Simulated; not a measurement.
# CH7GaSSi: one molecule under many settings

How do the results and run time of CH7GaSSi respond when the settings are drawn wide?

Program: an electronic-structure code, Gaussian basis. Level of theory: the settings change from run to run. These are calculated values, not measurements.

## Step 1: The relaxed structure

An earlier PBE0-D4 in a triple-zeta def2 set relaxation fixed the geometry.

11 atoms, charge 0, spin multiplicity 1.

Atoms are counted from 1 here; the program's logs count them from 0.

Bond lengths: Si1–C2 1.862 Å, Si1–H5 1.487 Å, Si1–H6 1.490 Å, Si1–H7 1.487 Å, C2–S3 1.841 Å, C2–Ga4 1.988 Å, C2–H8 1.089 Å, S3–H9 1.345 Å, Ga4–H10 1.561 Å, Ga4–H11 1.565 Å. Angles: C2–Si1–H5 108.2°, C2–Si1–H6 112.6°, C2–Si1–H7 109.3°, H5–Si1–H6 108.9°, H5–Si1–H7 109.5°, H6–Si1–H7 108.4°, Si1–C2–S3 110.9°, Si1–C2–Ga4 117.3°, Si1–C2–H8 111.9°, S3–C2–Ga4 84.6°, S3–C2–H8 109.9°, Ga4–C2–H8 118.6°, C2–S3–H9 98.2°, C2–Ga4–H10 117.3°, C2–Ga4–H11 116.3°, H10–Ga4–H11 126.2°.

## Step 2: LC-wPBE/def2-TZVPD

File in.yaml:

```yaml
crystal:
  periodic: [false, false, false]
  atoms:
    - {symbol: Si, position_ang: [-0.948215, 1.409929, -0.180070]}
    - {symbol: C, position_ang: [-0.395917, -0.310882, 0.268236]}
    - {symbol: S, position_ang: [0.897121, -0.264520, 1.577611]}
    - {symbol: Ga, position_ang: [1.028767, -1.132474, -0.848591]}
    - {symbol: H, position_ang: [-1.835286, 1.316518, -1.369591]}
    - {symbol: H, position_ang: [-1.690100, 2.079599, 0.924385]}
    - {symbol: H, position_ang: [0.242377, 2.236218, -0.513038]}
    - {symbol: H, position_ang: [-1.228938, -0.932793, 0.592334]}
    - {symbol: H, position_ang: [0.814109, -1.547305, 1.973586]}
    - {symbol: H, position_ang: [1.916289, -0.171173, -1.699309]}
    - {symbol: H, position_ang: [1.199793, -2.683117, -0.725573]}
basis:
  gaussian: {orbitals: def2-TZVPD}
hamiltonian: {xc: {name: LC-wPBE}}
output: {forces: true}
```

On the command line:

```
dft run in.yaml --threads 4 --pin off --events-out ev --progress --plain --max-ram 10444MiB
```

The program printed, cut to the lines that bear on the results:

```text
Functional definition: LC-wPBE
  name "LC-wPBE"
  cite "Vydrov & Scuseria, J. Chem. Phys. 125, 234109 (2006) doi:10.1063/1.2409292"
  cite "Heyd & Scuseria, J. Chem. Phys. 120, 7274 (2004) doi:10.1063/1.1668634"
  cite "Ernzerhof & Perdew, J. Chem. Phys. 109, 3313 (1998) doi:10.1063/1.476928"
  cite "Perdew, Burke & Ernzerhof, Phys. Rev. Lett. 77, 3865 (1996) doi:10.1103/PhysRevLett.77.3865"
  parent pbe
[...]
1475 factors; their error is unknown
694 factors; integrals over basis functions are off by at most 3.1e-5 eV
[...]
mean field -72229.70150608 eV, -2654.3925712985 hartree, gradient 6.3e-5 eV, S^2 0.000000; 0 other end points of the search recorded, 0 dependent functions left out
[...]
reference -72229.70150609 eV, -2654.3925712988 hartree; 37, 37 occupied and 206, 206 virtual orbitals, 1475 factors
Total energy: -72229.70150609 eV, -2654.3925712988 hartree
Atom 0 at    -0.948215     1.409929    -0.180070 Å, force     0.014892    -0.045176    -0.017857 eV/Å
Atom 1 at    -0.395917    -0.310882     0.268236 Å, force     0.312000    -0.053412    -0.000088 eV/Å
Atom 2 at     0.897121    -0.264520     1.577611 Å, force    -0.166229    -0.183749    -0.130241 eV/Å
Atom 3 at     1.028767    -1.132474    -0.848591 Å, force    -0.106405     0.080962     0.139600 eV/Å
Atom 4 at    -1.835286     1.316518    -1.369591 Å, force     0.040837     0.020331     0.063835 eV/Å
Atom 5 at    -1.690100     2.079599     0.924385 Å, force     0.042425    -0.050659    -0.058502 eV/Å
Atom 6 at     0.242377     2.236218    -0.513038 Å, force    -0.062330    -0.037467     0.016827 eV/Å
Atom 7 at    -1.228938    -0.932793     0.592334 Å, force     0.048240     0.032148    -0.023887 eV/Å
Atom 8 at     0.814109    -1.547305     1.973586 Å, force     0.002386     0.171489    -0.048930 eV/Å
Atom 9 at     1.916289    -0.171173    -1.699309 Å, force    -0.110403    -0.136408     0.092472 eV/Å
Atom 10 at     1.199793    -2.683117    -0.725573 Å, force    -0.015414     0.201941    -0.033229 eV/Å
Dipole moment:    -0.188538    -0.209569     0.106180 e Å
```

It took 3.1 s on 4 threads of Intel Xeon 6975P-C, shared host; peak memory 0.67 GiB.

Largest force 0.317 eV/Å, dipole 1.45 D.

## Step 3: B2GP-PLYP/aug-cc-pVDZ

Set apart from the defaults: atoms shaken by 0.15 Å.

File in.yaml:

```yaml
crystal:
  periodic: [false, false, false]
  atoms:
    - {symbol: Si, position_ang: [-1.146404, 1.285765, -0.265505]}
    - {symbol: C, position_ang: [-0.432924, -0.459526, 0.417267]}
    - {symbol: S, position_ang: [1.212888, -0.150283, 1.680848]}
    - {symbol: Ga, position_ang: [1.319711, -1.044879, -0.861397]}
    - {symbol: H, position_ang: [-1.971353, 1.359554, -1.164746]}
    - {symbol: H, position_ang: [-1.728429, 2.125850, 0.803054]}
    - {symbol: H, position_ang: [0.420833, 2.381518, -0.471422]}
    - {symbol: H, position_ang: [-1.455425, -1.027374, 0.572205]}
    - {symbol: H, position_ang: [1.039903, -1.424865, 2.162128]}
    - {symbol: H, position_ang: [1.972559, -0.452896, -1.739473]}
    - {symbol: H, position_ang: [1.316589, -2.401514, -0.631513]}
basis:
  gaussian: {orbitals: aug-cc-pVDZ}
hamiltonian: {xc: {name: B2GP-PLYP}}
output: {forces: true}
```

Same command.

The program printed, cut to the lines that bear on the results:

```text
Functional definition: B2GP-PLYP
  name "B2GP-PLYP"
  cite "Karton, Tarnopolsky, Lamère, Schatz & Martin, J. Phys. Chem. A 112, 12868 (2008) doi:10.1021/jp801805p"
  cite "Becke, Phys. Rev. A 38, 3098 (1988) doi:10.1103/PhysRevA.38.3098"
  cite "Lee, Yang & Parr, Phys. Rev. B 37, 785 (1988) doi:10.1103/PhysRevB.37.785"
[...]
1794 factors; integrals over basis functions are off by at most 9.4e-4 eV
[...]
mean field -72203.00886701 eV, -2653.4116349053 hartree, gradient 9.6e-6 eV, S^2 0.000000; 0 other end points of the search recorded, 0 dependent functions left out
20 core orbitals not correlated: weight in the atoms' cores, before any rotation towards them, 1.000 or more for the frozen orbitals, at most 0.000 for the correlated occupied ones
reference -72203.00904494 eV, -2653.4116414442 hartree; 17, 17 occupied and 139, 139 virtual orbitals, 1794 factors
[...]
Atom 1 at    -0.432924    -0.459526     0.417267 Å, force    -0.143856     1.649859    -2.585076 eV/Å
Atom 2 at     1.212888    -0.150283     1.680848 Å, force    -2.436270    -1.057239    -0.959319 eV/Å
Atom 3 at     1.319711    -1.044879    -0.861397 Å, force    -6.439903    -1.186164     6.894800 eV/Å
Atom 4 at    -1.971353     1.359554    -1.164746 Å, force    -5.462689    -0.128521    -6.851954 eV/Å
Atom 5 at    -1.728429     2.125850     0.803054 Å, force    -0.275868     0.010075     0.374352 eV/Å
Atom 6 at     0.420833     2.381518    -0.471422 Å, force    -2.466692    -1.844474    -0.114117 eV/Å
Atom 7 at    -1.455425    -1.027374     0.572205 Å, force     2.541339     0.238428     0.874708 eV/Å
Atom 8 at     1.039903    -1.424865     2.162128 Å, force     0.369210     0.452797    -0.097885 eV/Å
Atom 9 at     1.972559    -0.452896    -1.739473 Å, force     4.628512     5.053304    -6.215396 eV/Å
Atom 10 at     1.316589    -2.401514    -0.631513 Å, force     0.293498    -4.154369     0.786369 eV/Å
Dipole moment:    -0.103274    -0.348560    -0.054954 e Å
```

Run time: 8.5 s. Hardware: 4 threads of Intel Xeon 6975P-C, shared host; peak memory 0.72 GiB.

Largest force 12.307 eV/Å, dipole 1.77 D.

## Step 4: r2SCAN0/cc-pVTZ-DK

Options: density fitting with cc-pVTZ-jkfit, D3(BJ) dispersion, high accuracy.

File in.yaml:

```yaml
crystal:
  periodic: [false, false, false]
  atoms:
    - {symbol: Si, position_ang: [-0.948215, 1.409929, -0.180070]}
    - {symbol: C, position_ang: [-0.395917, -0.310882, 0.268236]}
    - {symbol: S, position_ang: [0.897121, -0.264520, 1.577611]}
    - {symbol: Ga, position_ang: [1.028767, -1.132474, -0.848591]}
    - {symbol: H, position_ang: [-1.835286, 1.316518, -1.369591]}
    - {symbol: H, position_ang: [-1.690100, 2.079599, 0.924385]}
    - {symbol: H, position_ang: [0.242377, 2.236218, -0.513038]}
    - {symbol: H, position_ang: [-1.228938, -0.932793, 0.592334]}
    - {symbol: H, position_ang: [0.814109, -1.547305, 1.973586]}
    - {symbol: H, position_ang: [1.916289, -0.171173, -1.699309]}
    - {symbol: H, position_ang: [1.199793, -2.683117, -0.725573]}
basis:
  gaussian: {orbitals: cc-pVTZ-DK, fitting: {mean_field: cc-pVTZ-jkfit}}
hamiltonian: {xc: {name: r2SCAN0}, dispersion: d3bj}
accuracy: high
```

Launched as before.

The program printed, cut to the lines that bear on the results:

```text
Warning: the engine holds no damping parameters fitted to this dispersion correction and functional, so the run takes those fitted to r2scan0 beside the three-body term, which d3bj leaves out (hamiltonian.dispersion, under Limitations)
Functional definition: r2SCAN0
  name "r2SCAN0"
  cite "Bursch, Neugebauer, Ehlert & Grimme, J. Chem. Phys. 156, 134105 (2022) doi:10.1063/5.0086040"
  cite "Furness, Kaplan, Ning, Perdew & Sun, J. Phys. Chem. Lett. 11, 8208 (2020) doi:10.1021/acs.jpclett.0c02405"
  cite "Furness, Kaplan, Ning, Perdew & Sun, J. Phys. Chem. Lett. 11, 9248 (2020) doi:10.1021/acs.jpclett.0c03077"
  parent r2scan
[...]
738 factors; integrals over basis functions are off by at most 7.4e-1 eV
[...]
mean field -72802.80247861 eV, -2675.4536435771 hartree, gradient 4.1e-8 eV, S^2 0.000000; 0 other end points of the search recorded, 0 dependent functions left out
reference -72802.80247947 eV, -2675.4536436087 hartree; 37, 37 occupied and 202, 202 virtual orbitals, 738 factors
Total energy: -72802.90071208 eV, -2675.4572535903 hartree
Relativity: scalar
```

Wall time 6 s (4 threads of Intel Xeon 6975P-C, shared host); peak memory 0.61 GiB.

## Step 5: PBEsol/cc-pVDZ

Options: density fitting with cc-pVTZ-jkfit, finite nuclei, D4 dispersion, the search for lower states set to off.

Edit in.yaml of step 4 so:

```diff
@@ -15,4 +15,5 @@
 basis:
-  gaussian: {orbitals: cc-pVTZ-DK, fitting: {mean_field: cc-pVTZ-jkfit}}
-hamiltonian: {xc: {name: r2SCAN0}, dispersion: d3bj}
-accuracy: high
+  gaussian: {orbitals: cc-pVDZ, fitting: {mean_field: cc-pVTZ-jkfit}, nuclear_model: gaussian}
+hamiltonian: {xc: {name: PBEsol}, dispersion: d4}
+scf: {lower_state_search: off}
+output: {forces: true}
```

Same command.

The program printed, cut to the lines that bear on the results:

```text
Functional definition: PBEsol
  name "PBEsol"
  cite "Perdew et al., Phys. Rev. Lett. 100, 136406 (2008) doi:10.1103/PhysRevLett.100.136406"
  cite "Perdew, Burke & Ernzerhof, Phys. Rev. Lett. 77, 3865 (1996) doi:10.1103/PhysRevLett.77.3865"
  parent pbesol
[...]
738 factors; integrals over basis functions are off by at most 4.2e-2 eV
[...]
mean field -72145.28809001 eV, -2651.2904354754 hartree, gradient 8.0e-7 eV, S^2 0.000000; 0 other end points of the search recorded, 0 dependent functions left out
[...]
reference -72145.28813680 eV, -2651.2904371948 hartree; 37, 37 occupied and 75, 75 virtual orbitals, 738 factors
Total energy: -72145.39318544 eV, -2651.2942976609 hartree
Atom 0 at    -0.948215     1.409929    -0.180070 Å, force     0.002722     0.021343    -0.003860 eV/Å
Atom 1 at    -0.395917    -0.310882     0.268236 Å, force     0.306604    -0.052683    -0.287779 eV/Å
Atom 2 at     0.897121    -0.264520     1.577611 Å, force     0.364584     0.727109     0.084594 eV/Å
Atom 3 at     1.028767    -1.132474    -0.848591 Å, force    -0.035446    -0.007354    -0.087426 eV/Å
Atom 4 at    -1.835286     1.316518    -1.369591 Å, force    -0.261620    -0.034341    -0.357601 eV/Å
Atom 5 at    -1.690100     2.079599     0.924385 Å, force    -0.228325     0.208264     0.347808 eV/Å
Atom 6 at     0.242377     2.236218    -0.513038 Å, force     0.361911     0.253315    -0.106249 eV/Å
Atom 7 at    -1.228938    -0.932793     0.592334 Å, force    -0.542086    -0.399500     0.185623 eV/Å
Atom 8 at     0.814109    -1.547305     1.973586 Å, force    -0.052662    -0.694334     0.200826 eV/Å
Atom 9 at     1.916289    -0.171173    -1.699309 Å, force     0.069895     0.085748    -0.022610 eV/Å
Atom 10 at     1.199793    -2.683117    -0.725573 Å, force     0.014424    -0.107567     0.046674 eV/Å
Dipole moment:    -0.196388    -0.188051     0.206051 e Å
Checks for a lower state left out: stability, starts, cluster_reference, orbital_swaps, neighbouring_geometries, increment
```

Run time: 0.45 s. Hardware: 4 threads of Intel Xeon 6975P-C, shared host.

Largest force 0.818 eV/Å, dipole 1.64 D.

## Step 6: wB97X/def2-SVP

Set apart from the defaults: high accuracy.

Edit in.yaml of step 5 so:

```diff
@@ -15,5 +15,5 @@
 basis:
-  gaussian: {orbitals: cc-pVDZ, fitting: {mean_field: cc-pVTZ-jkfit}, nuclear_model: gaussian}
-hamiltonian: {xc: {name: PBEsol}, dispersion: d4}
-scf: {lower_state_search: off}
+  gaussian: {orbitals: def2-SVP}
+hamiltonian: {xc: {name: wB97X}}
+accuracy: high
 output: {forces: true}
```

Launched as before.

The program printed, cut to the lines that bear on the results:

```text
Functional definition: wB97X
  name "wB97X"
  cite "Chai & Head-Gordon, J. Chem. Phys. 128, 084106 (2008) doi:10.1063/1.2834918"
  cite "Becke, J. Chem. Phys. 107, 8554 (1997) doi:10.1063/1.475007"
[...]
  # The coefficients of nought are those of the uniform gas.
[...]
      + exact_x_lr(omega)
[...]
      + integral(e_c_pw_opposite_spin*poly(b97_u_opposite, 1, cos1, cos2, cos3, cos4))
2599 factors; integrals over basis functions are off by at most 1.2e-8 eV
483 factors; integrals over basis functions are off by at most 1.8e-9 eV
[...]
mean field -72228.97927659 eV, -2654.3660298541 hartree, gradient 6.0e-8 eV, S^2 0.000000; 0 other end points of the search recorded, 0 dependent functions left out
[...]
reference -72228.97927292 eV, -2654.3660297193 hartree; 37, 37 occupied and 80, 80 virtual orbitals, 2599 factors
Total energy: -72228.97927292 eV, -2654.3660297193 hartree
[...]
Atom 1 at    -0.395917    -0.310882     0.268236 Å, force     0.370196    -0.062823    -0.183046 eV/Å
Atom 2 at     0.897121    -0.264520     1.577611 Å, force     0.136665     0.083362     0.254925 eV/Å
Atom 3 at     1.028767    -1.132474    -0.848591 Å, force    -0.091661    -0.006234    -0.092951 eV/Å
Atom 4 at    -1.835286     1.316518    -1.369591 Å, force    -0.076005     0.014804    -0.091969 eV/Å
Atom 5 at    -1.690100     2.079599     0.924385 Å, force    -0.047664     0.037446     0.082173 eV/Å
Atom 6 at     0.242377     2.236218    -0.513038 Å, force     0.088287     0.074601    -0.028496 eV/Å
Atom 7 at    -1.228938    -0.932793     0.592334 Å, force    -0.268831    -0.199386     0.072799 eV/Å
Atom 8 at     0.814109    -1.547305     1.973586 Å, force    -0.022680    -0.062881     0.066764 eV/Å
Atom 9 at     1.916289    -0.171173    -1.699309 Å, force    -0.015328    -0.028504    -0.000625 eV/Å
Atom 10 at     1.199793    -2.683117    -0.725573 Å, force     0.012717     0.030784    -0.014902 eV/Å
Dipole moment:    -0.202843    -0.220695     0.146416 e Å
```

Run time: 9 s. Hardware: 4 threads of Intel Xeon 6975P-C, shared host; peak memory 0.91 GiB.

Largest force 0.418 eV/Å, dipole 1.60 D.

## Step 7: CAM-B3LYP/6-31G

Options: unrestricted orbitals, atoms shaken by 0.08 Å, density fitting with cc-pVTZ-jkfit, a point charge of 2.00 e beside it, D4 dispersion.

File in.yaml:

```yaml
crystal:
  periodic: [false, false, false]
  atoms:
    - {symbol: Si, position_ang: [-0.898103, 1.413137, -0.089460]}
    - {symbol: C, position_ang: [-0.410295, -0.411220, 0.187763]}
    - {symbol: S, position_ang: [0.968662, -0.201248, 1.649566]}
    - {symbol: Ga, position_ang: [0.983501, -1.093323, -0.834947]}
    - {symbol: H, position_ang: [-1.735532, 1.301154, -1.291733]}
    - {symbol: H, position_ang: [-1.842221, 2.120971, 0.975297]}
    - {symbol: H, position_ang: [0.139744, 2.164480, -0.599661]}
    - {symbol: H, position_ang: [-1.160453, -0.898193, 0.721733]}
    - {symbol: H, position_ang: [0.836536, -1.600840, 1.858551]}
    - {symbol: H, position_ang: [1.978035, -0.134181, -1.741899]}
    - {symbol: H, position_ang: [1.260494, -2.594891, -0.620463]}
basis:
  gaussian: {orbitals: 6-31G, fitting: {mean_field: cc-pVTZ-jkfit}, point_charges: [{charge: 2.00, position_ang: [5.478, -0.960, 0.007]}]}
magnetization: {spin_polarized: true, initial_magnetization: 0}
hamiltonian: {xc: {name: CAM-B3LYP}, dispersion: d4}
output: {forces: true}
```

Launched as before.

The program printed, cut to the lines that bear on the results:

```text
Functional definition: CAM-B3LYP
  name "CAM-B3LYP"
  cite "Yanai, Tew & Handy, Chem. Phys. Lett. 393, 51 (2004) doi:10.1016/j.cplett.2004.06.011"
  cite "Iikura, Tsuneda, Yanai & Hirao, J. Chem. Phys. 115, 3540 (2001) doi:10.1063/1.1383587"
  cite "Becke, Phys. Rev. A 38, 3098 (1988) doi:10.1103/PhysRevA.38.3098"
  cite "Lee, Yang & Parr, Phys. Rev. B 37, 785 (1988) doi:10.1103/PhysRevB.37.785"
  cite "Vosko, Wilk & Nusair, Can. J. Phys. 58, 1200 (1980) doi:10.1139/p80-159"
[...]
  # Exact exchange under (alpha + beta erf(omega r))/r, Becke's under what is left of 1/r.
[...]
738 factors; integrals over basis functions are off by at most 2.4e-2 eV
738 factors; integrals over basis functions are off by at most 6.9e-6 eV
[...]
mean field -72231.49033177 eV, -2654.4583094299 hartree, gradient 3.0e-5 eV, S^2 0.000000; 0 other end points of the search recorded, 0 dependent functions left out
[...]
Atom 1 at    -0.410295    -0.411220     0.187763 Å, force     0.844853     3.161745     1.049231 eV/Å
Atom 2 at     0.968662    -0.201248     1.649566 Å, force     0.238084    -1.814367     0.047529 eV/Å
Atom 3 at     0.983501    -1.093323    -0.834947 Å, force     1.084389    -0.225252    -1.550220 eV/Å
Atom 4 at    -1.735532     1.301154    -1.291733 Å, force    -0.511853    -0.069666    -0.429710 eV/Å
Atom 5 at    -1.842221     2.120971     0.975297 Å, force     1.222127    -0.786495    -0.649771 eV/Å
Atom 6 at     0.139744     2.164480    -0.599661 Å, force     2.374991     1.395479    -0.363399 eV/Å
Atom 7 at    -1.160453    -0.898193     0.721733 Å, force    -1.425124    -1.381740     0.272610 eV/Å
Atom 8 at     0.836536    -1.600840     1.858551 Å, force     0.351130     0.948620     0.584914 eV/Å
Atom 9 at     1.978035    -0.134181    -1.741899 Å, force    -0.407636    -0.529456     0.641225 eV/Å
Atom 10 at     1.260494    -2.594891    -0.620463 Å, force     0.429788    -0.291943    -0.044326 eV/Å
Dipole moment:    -0.968879    -0.004715     0.173676 e Å
```

Run time: 1.2 s. Hardware: 4 threads of Intel Xeon 6975P-C, shared host.

Largest force 3.805 eV/Å, dipole 4.73 D, ⟨S²⟩ 0.000.

## Step 8: SVWN5/aug-cc-pVDZ

This run has coordinates scaled by 1.12.

File in.yaml:

```yaml
crystal:
  periodic: [false, false, false]
  atoms:
    - {symbol: Si, position_ang: [-1.062000, 1.579121, -0.201678]}
    - {symbol: C, position_ang: [-0.443427, -0.348188, 0.300424]}
    - {symbol: S, position_ang: [1.004775, -0.296262, 1.766925]}
    - {symbol: Ga, position_ang: [1.152219, -1.268371, -0.950422]}
    - {symbol: H, position_ang: [-2.055520, 1.474500, -1.533942]}
    - {symbol: H, position_ang: [-1.892912, 2.329151, 1.035311]}
    - {symbol: H, position_ang: [0.271462, 2.504564, -0.574602]}
    - {symbol: H, position_ang: [-1.376411, -1.044728, 0.663414]}
    - {symbol: H, position_ang: [0.911802, -1.732982, 2.210416]}
    - {symbol: H, position_ang: [2.146244, -0.191714, -1.903226]}
    - {symbol: H, position_ang: [1.343768, -3.005091, -0.812642]}
basis:
  gaussian: {orbitals: aug-cc-pVDZ}
hamiltonian: {xc: {name: SVWN5}}
output: {forces: true}
```

Same command.

The program printed, cut to the lines that bear on the results:

```text
Functional definition: SVWN5
  name "SVWN5"
  cite "Dirac, Proc. Camb. Phil. Soc. 26, 376 (1930) doi:10.1017/S0305004100016108"
  cite "Slater, Phys. Rev. 81, 385 (1951) doi:10.1103/PhysRev.81.385"
  cite "Vosko, Wilk & Nusair, Can. J. Phys. 58, 1200 (1980) doi:10.1139/p80-159"
[...]
1795 factors; their error is unknown
[...]
mean field -72076.34688085 eV, -2648.7568927687 hartree, gradient 4.3e-5 eV, S^2 0.000000; 0 other end points of the search recorded, 0 dependent functions left out
[...]
reference -72076.34697756 eV, -2648.7568963228 hartree; 37, 37 occupied and 139, 139 virtual orbitals, 1795 factors
Total energy: -72076.34697756 eV, -2648.7568963228 hartree
Atom 0 at    -1.062000     1.579121    -0.201678 Å, force     0.316214    -0.391665     0.225097 eV/Å
Atom 1 at    -0.443427    -0.348188     0.300424 Å, force     0.084852    -0.245488     0.094597 eV/Å
Atom 2 at     1.004775    -0.296262     1.766925 Å, force    -1.487709    -2.137281    -1.055735 eV/Å
Atom 3 at     1.152219    -1.268371    -0.950422 Å, force    -0.433165     0.380444     0.700502 eV/Å
Atom 4 at    -2.055520     1.474500    -1.533942 Å, force     1.151078     0.045491     1.515725 eV/Å
Atom 5 at    -1.892912     2.329151     1.035311 Å, force     0.935336    -0.873040    -1.385626 eV/Å
Atom 6 at     0.271462     2.504564    -0.574602 Å, force    -1.503661    -1.101393     0.413056 eV/Å
Atom 7 at    -1.376411    -1.044728     0.663414 Å, force     2.072144     1.482188    -0.633646 eV/Å
Atom 8 at     0.911802    -1.732982     2.210416 Å, force     0.027648     2.162856    -0.785780 eV/Å
Atom 9 at     2.146244    -0.191714    -1.903226 Å, force    -0.983920    -1.041385     0.996250 eV/Å
Atom 10 at     1.343768    -3.005091    -0.812642 Å, force    -0.178816     1.719273    -0.084440 eV/Å
Dipole moment:    -0.187830    -0.169308     0.039867 e Å
```

It took 1.1 s on 4 threads of Intel Xeon 6975P-C, shared host.

Largest force 2.810 eV/Å, dipole 1.23 D.

(Part 1 of 2 ends here.)
